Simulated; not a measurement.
# KNaCl2: single points about a listed cell, part 2 of 2

How do energy, forces, pressure and gap of KNaCl2 change under further strains and shifts, swapped elements, distortions that keep the symmetry? Each case is one self-consistent run.

DFT PBE, scalar-relativistic, plane waves, PAW. The steps go on from the part before.

### Step 5. A change within the space group

Against the listed cell: strain xx, yy, zz, yz, xz, xy = +2.6, +2.6, +4.1, +0.0, +0.0, +0.0 %; atoms moved by 0.10 Å root mean square, at most 0.14 Å.

File input.yaml:

```yaml
crystal:
  lattice:
    - [2.1410654975, 1.2361447413, 7.2360858336]
    - [-2.1410654975, 1.2361447413, 7.2360858336]
    - [0.0, -2.4722894827, 7.2360858336]
  atoms:
    - { symbol: K, position: [0.5, 0.5, 0.5] }
    - { symbol: Na, position: [0.0, 0.0, 0.0] }
    - { symbol: Cl, position: [0.7472490977, 0.7472490977, 0.7472490977] }
    - { symbol: Cl, position: [0.2527509023, 0.2527509023, 0.2527509023] }
basis:
  ecutwfc: 420
kpoints:
  mp_grid: { grid: [6, 6, 6] }
hamiltonian:
  xc: pbe
scf:
  occupations: { method: gaussian, width: 0.02 }
output:
  forces: true
  stress: true
  eigenvalues: true
  populations: true
```

Started as:

```sh
$ dft run input.yaml --threads 1 --pin off --max-ram 1331MiB --backend cpu --events-out ev --progress --plain --runs-dir out
```

What it wrote (excerpt; [...] marks lines left out):

```text
Warning: RAYON_NUM_THREADS=1 ignored (pool sized by the plan → 1); use --threads N
[...]
Pseudopotentials: kind: paw
Pseudopotential: K, paw, valence charge 9, recommended cutoff 420 eV (normal), K.paw
Pseudopotential: Na, paw, valence charge 9, recommended cutoff 420 eV (normal), Na.paw
Pseudopotential: Cl, paw, valence charge 7, recommended cutoff 420 eV (normal), Cl.paw
Functional definition: PBE
[...]
Crystal: 4 atoms, lattice volume = 114.909 Å³
Basis set: ecut = 420 eV, 2233 PW (Γ), FFT grids on a1−a3, a2−a3, a3, exchange–correlation on 60×60×108 points (8 copies of the dense FFT grid, shifted against one another)
Bands: 20, of which v1, the nominal top of the filled ones, is band 16 counted from 1 (15 counted from 0)
Symmetry: 12 space group operations
Space group: R-3m (ITA 166), of the structure as read, at distance tolerance 4.9e-5 Å
k-points: 32 of 216
[...]
E sigma→0 (E₀):  -5190.648910 eV
Fermi energy:    2.896388 eV
[...]
--- Forces (eV/Å), atoms counted from 1 ---
  atom   1  K     -0.00000000     0.00000000     0.00000000
  atom   2  Na    -0.00000000     0.00000000     0.00000000
  atom   3  Cl    -0.00000000     0.00000000    -0.36277882
  atom   4  Cl     0.00000000    -0.00000000     0.36277882
[...]
--- Stress (GPa, compression-positive) ---
       -0.316412       0.000000      -0.000000
        0.000000      -0.316412       0.000000
       -0.000000       0.000000      -0.828684
  P = ⅓ Tr σ = -0.4872 GPa (-4.872 kbar)
--- Band table (eV; the first three rows and the last of 32) ---
  k-point 0: bands = ["-48.9173", "-26.6432", "-20.8306", "-20.8239", "-20.8239", "-11.8027", "-11.7523", "-10.1121", "-10.1121", "-9.9304", "-0.7979", "0.2574", "0.2574", "0.4229", "0.4946", "0.4946", "5.2981", "7.7254", "8.7523", "9.5566"]
[...]
--- Löwdin populations: 4 sites ---
  site symbol       q [e]
     0      K      8.2379
     1     Na      8.2804
     2     Cl      7.6939
     3     Cl      7.6939
  spilling = 0.002933 (of n_electrons = 32.000000)
```

Run time: 8.5 s. Hardware: 1 thread of an x86-64 CPU, shared host; peak memory 0.39 GiB.

By site:

```
atom  Löwdin electrons
  K1              8.24
 Na2              8.28
 Cl3              7.69
 Cl4              7.69
```

### Step 6. The same system, input altered

input.yaml: that of step 5 with these lines changed.

```diff
@@ -18,6 +18,9 @@
   occupations: { method: gaussian, width: 0.02 }
+  max_iter: 100
 output:
   forces: true
+  eigenvalues: true
   stress: true
-  eigenvalues: true
-  populations: true
+magnetization:
+  spin_polarized: true
+  initial_magnetization: 1
```

Started as:

```sh
$ dft run input.yaml --threads 1 --pin off --max-ram 1331MiB --backend cpu --events-out ev --progress --plain --runs-dir out
```

What it wrote (excerpt; [...] marks lines left out):

```text
Warning: RAYON_NUM_THREADS=1 ignored (pool sized by the plan → 1); use --threads N
[...]
Pseudopotentials: kind: paw
Pseudopotential: K, paw, valence charge 9, recommended cutoff 420 eV (normal), K.paw
Pseudopotential: Na, paw, valence charge 9, recommended cutoff 420 eV (normal), Na.paw
Pseudopotential: Cl, paw, valence charge 7, recommended cutoff 420 eV (normal), Cl.paw
Functional definition: PBE
[...]
Crystal: 4 atoms, lattice volume = 114.909 Å³
Basis set: ecut = 420 eV, 2233 PW (Γ), FFT grids on a1−a3, a2−a3, a3, exchange–correlation on 60×60×108 points (8 copies of the dense FFT grid, shifted against one another)
Bands: 21, of which v1, the nominal top of the filled ones, is band 16 counted from 1 (15 counted from 0)
Symmetry: 12 space group operations
Space group: R-3m (ITA 166), of the structure as read, at distance tolerance 4.9e-5 Å
Magnetic group: BNS 166.97 (UNI 1327), of the structure as read, at distance tolerance 4.9e-5 Å
k-points: 32 of 216
[...]
Starting moments: Σ|m| = 1 μB on 4 of 4 sites
[...]
WARN: the starting moments were not kept: the SCF closed with an absolute magnetisation of 3.2e-6 μB, where they sum to 1 μB in size (4 sites). That is at most 0.1 of that sum. Measured as dr2_m measures the in/out step, that magnetisation stands 1.2e-12 eV from none, at or under the [...]
SCF converged after 13 iterations
Magnetization: 0.0000 μB (16.0000 up, 16.0000 down)
Absolute magnetization: 0.0000 μB (∫|ρ↑−ρ↓|, with the PAW one-centre terms)
Spin contamination: 0.0000 ħ² per cell (⟨S²⟩ above its minimum at these occupations)
Per-site moments (μB) at R_I (Å): [(6.067785127530025e-8, 1.278377352841424), (8.342213426074142e-8, 1.2492881279698973), (-5.888616330429695e-7, 1.249288127969898), (-5.888616330695758e-7, 1.2492881279698973)]
Free energy (F): -5190.648910 eV
[...]
E sigma→0 (E₀):  -5190.648910 eV
Fermi energy:    2.896393 eV
[...]
--- Forces (eV/Å), atoms counted from 1 ---
  atom   1  K     -0.00000000     0.00000000    -0.00000000
  atom   2  Na    -0.00000000     0.00000000     0.00000000
  atom   3  Cl    -0.00000000     0.00000000    -0.36280084
  atom   4  Cl     0.00000000    -0.00000000     0.36280084
[...]
--- Stress (GPa, compression-positive) ---
       -0.316394       0.000000      -0.000000
        0.000000      -0.316394       0.000000
       -0.000000       0.000000      -0.828635
  P = ⅓ Tr σ = -0.4871 GPa (-4.871 kbar)
--- Band table (eV; the first three rows and the last of 64) ---
[... band rows left out ...]
[...]
```

Wall time 27 s (1 thread of an x86-64 CPU, shared host); peak memory 0.45 GiB.

### Step 7. Can this result be trusted?

The program finished normally, with warnings (seeded moment not kept). Its log warns: «the starting moments were not kept: the SCF closed with an absolute magnetisation of 3.2e-6 μB, where they sum to 1 μB in size (4 sites) ...»

The suspect setting: magnetization.spin_polarized is true; magnetization.initial_magnetization is 1. What could go wrong: unrealistic starting moment. The run ends with a total moment of 0.00 μB. No harm here: the energy lies within 1 meV an atom of the sound run's.

The way back: delete magnetization.spin_polarized and magnetization.initial_magnetization (the default then holds).

```
    run     ending  energy change  pressure (GPa)  gap (eV)  force (eV/Å)  cycles   time
 step 5  converged              0            -0.5      4.80          0.36       6  8.5 s
altered  converged   0.0 meV/atom            -0.5      4.80          0.36      13   27 s
```

With the changed spin polarisation the energy stays within 0.5 meV/atom: no moment survives, so both runs end on the same non-magnetic state.

### Step 8. A change within a subgroup

Against the listed cell: strain xx, yy, zz, yz, xz, xy = -0.6, -0.5, +0.5, -1.2, +2.0, +0.1 %; atoms moved by 0.15 Å root mean square, at most 0.21 Å.

File input.yaml:

```yaml
crystal:
  lattice:
    - [2.2145766877, 1.1198815395, 7.0113554054]
    - [-1.9350312323, 1.1171693229, 6.9279025875]
    - [0.1374238792, -2.4778506531, 7.0113662268]
  atoms:
    - { symbol: K, position: [0.5, 0.5, 0.5] }
    - { symbol: Na, position: [0.0, 0.0, 0.0] }
    - { symbol: Cl, position: [0.7710662397, 0.6940842792, 0.7710662397] }
    - { symbol: Cl, position: [0.2289337603, 0.3059157208, 0.2289337603] }
basis:
  ecutwfc: 420
kpoints:
  mp_grid: { grid: [6, 6, 6] }
hamiltonian:
  xc: pbe
scf:
  occupations: { method: gaussian, width: 0.02 }
output:
  forces: true
  stress: true
  eigenvalues: true
```

Started as:

```sh
$ dft run input.yaml --threads 1 --pin off --max-ram 1331MiB --backend cpu --events-out ev --progress --plain --runs-dir out
```

What it wrote (excerpt; [...] marks lines left out):

```text
Warning: 2 symmetry operations that the atoms keep within the bar at which the run's group was sought (crystal.symmetry.tolerance 1.0e-5, or twice it) were not taken beside the 2 unitary ones that the detection took (of a slab, those that keep its plane). If the more symmetric cell is [...]
Warning: RAYON_NUM_THREADS=1 ignored (pool sized by the plan → 1); use --threads N
[...]
Pseudopotentials: kind: paw
Pseudopotential: K, paw, valence charge 9, recommended cutoff 420 eV (normal), K.paw
Pseudopotential: Na, paw, valence charge 9, recommended cutoff 420 eV (normal), Na.paw
Pseudopotential: Cl, paw, valence charge 7, recommended cutoff 420 eV (normal), Cl.paw
Functional definition: PBE
[...]
Crystal: 4 atoms, lattice volume = 104.164 Å³
Basis set: ecut = 420 eV, 2009 PW (Γ), FFT grids on a1−a2, a2−a3, a2, exchange–correlation on 60×60×100 points (8 copies of the dense FFT grid, shifted against one another)
Bands: 20, of which v1, the nominal top of the filled ones, is band 16 counted from 1 (15 counted from 0)
[...]
SCF iter   1: F=—  HF=-5190.594947 eV  |F-HF|=—  |Δ(HF+E_count)|=         —  Δρ=4.29e-4  dr2=5.67e-4  ethr=1.77e-3  ⟨swp⟩=8.0  Hψ=11827  notcnv=0
[...]
SCF iter   6: F=-5190.594452 eV  HF=-5190.594452 eV  |F-HF|=2.90e-10  |Δ(HF+E_count)|=   6.43e-8  Δρ=3.30e-6  dr2=1.76e-8  ethr=3.13e-10  ⟨swp⟩=5.4  Hψ=9201  notcnv=0
[...]
SCF converged after 6 iterations
Free energy (F): -5190.594452 eV
[...]
E sigma→0 (E₀):  -5190.594452 eV
Fermi energy:    3.784672 eV
[...]
--- Forces (eV/Å), atoms counted from 1 ---
  atom   1  K      0.00000000     0.00000000     0.00000000
  atom   2  Na     0.00000000     0.00000000     0.00000000
  atom   3  Cl    -0.25053261     0.14463282    -0.29137129
  atom   4  Cl     0.25053261    -0.14463282     0.29137129
[...]
--- Stress (GPa, compression-positive) ---
        1.722519       0.227682      -0.376658
        0.227682       1.985358       0.217578
       -0.376658       0.217578       1.805762
  P = ⅓ Tr σ = 1.8379 GPa (18.379 kbar)
--- Band table (eV; the first three rows and the last of 112) ---
  k-point 0: bands = ["-47.8811", "-25.8352", "-19.8062", "-19.8027", "-19.7805", "-11.2641", "-11.2282", "-9.3026", "-9.3009", "-9.0761", "-0.3410", "0.8693", "0.8837", "1.0788", "1.1431", "1.2399", "6.3294", "8.6413", "9.4528", "10.2604"]
[...]
```

Wall time 21 s (1 thread of an x86-64 CPU, shared host); peak memory 0.49 GiB.

Sizes of the forces (eV/Å): K1 0.00, Na2 0.00, Cl3 0.41, Cl4 0.41.

### Step 9. Summary of results

This closing draws on all 2 parts.

| step | case | energy (meV/atom) | pressure (GPa) | largest force (eV/Å) | gap on the mesh (eV) |
| --- | --- | --- | --- | --- | --- |
| 3 | substitution of an element, cell strained: Cl → Br | n/a | -0.6 | 0.32 | 3.92 |
| 5 | a change within the space group | +0.0 | -0.5 | 0.36 | 4.80 |
| 8 | a change within a subgroup | +13.6 | 1.8 | 0.41 | 5.09 |

Energies are counted from step 5, with the smearing taken to zero. Other atoms or functionals have another zero of energy (n/a). 

What this shows: Among the distorted cells of the listed formula and level the largest force, 0.41 eV/Å, comes in step 8, shared by 2 atoms. Among the distorted cells of the listed formula and level the gap runs from 4.80 eV to 5.09 eV.

These are semilocal Kohn-Sham gaps, which aren't the measured quantity. Such gaps usually fall short of the measured ones.
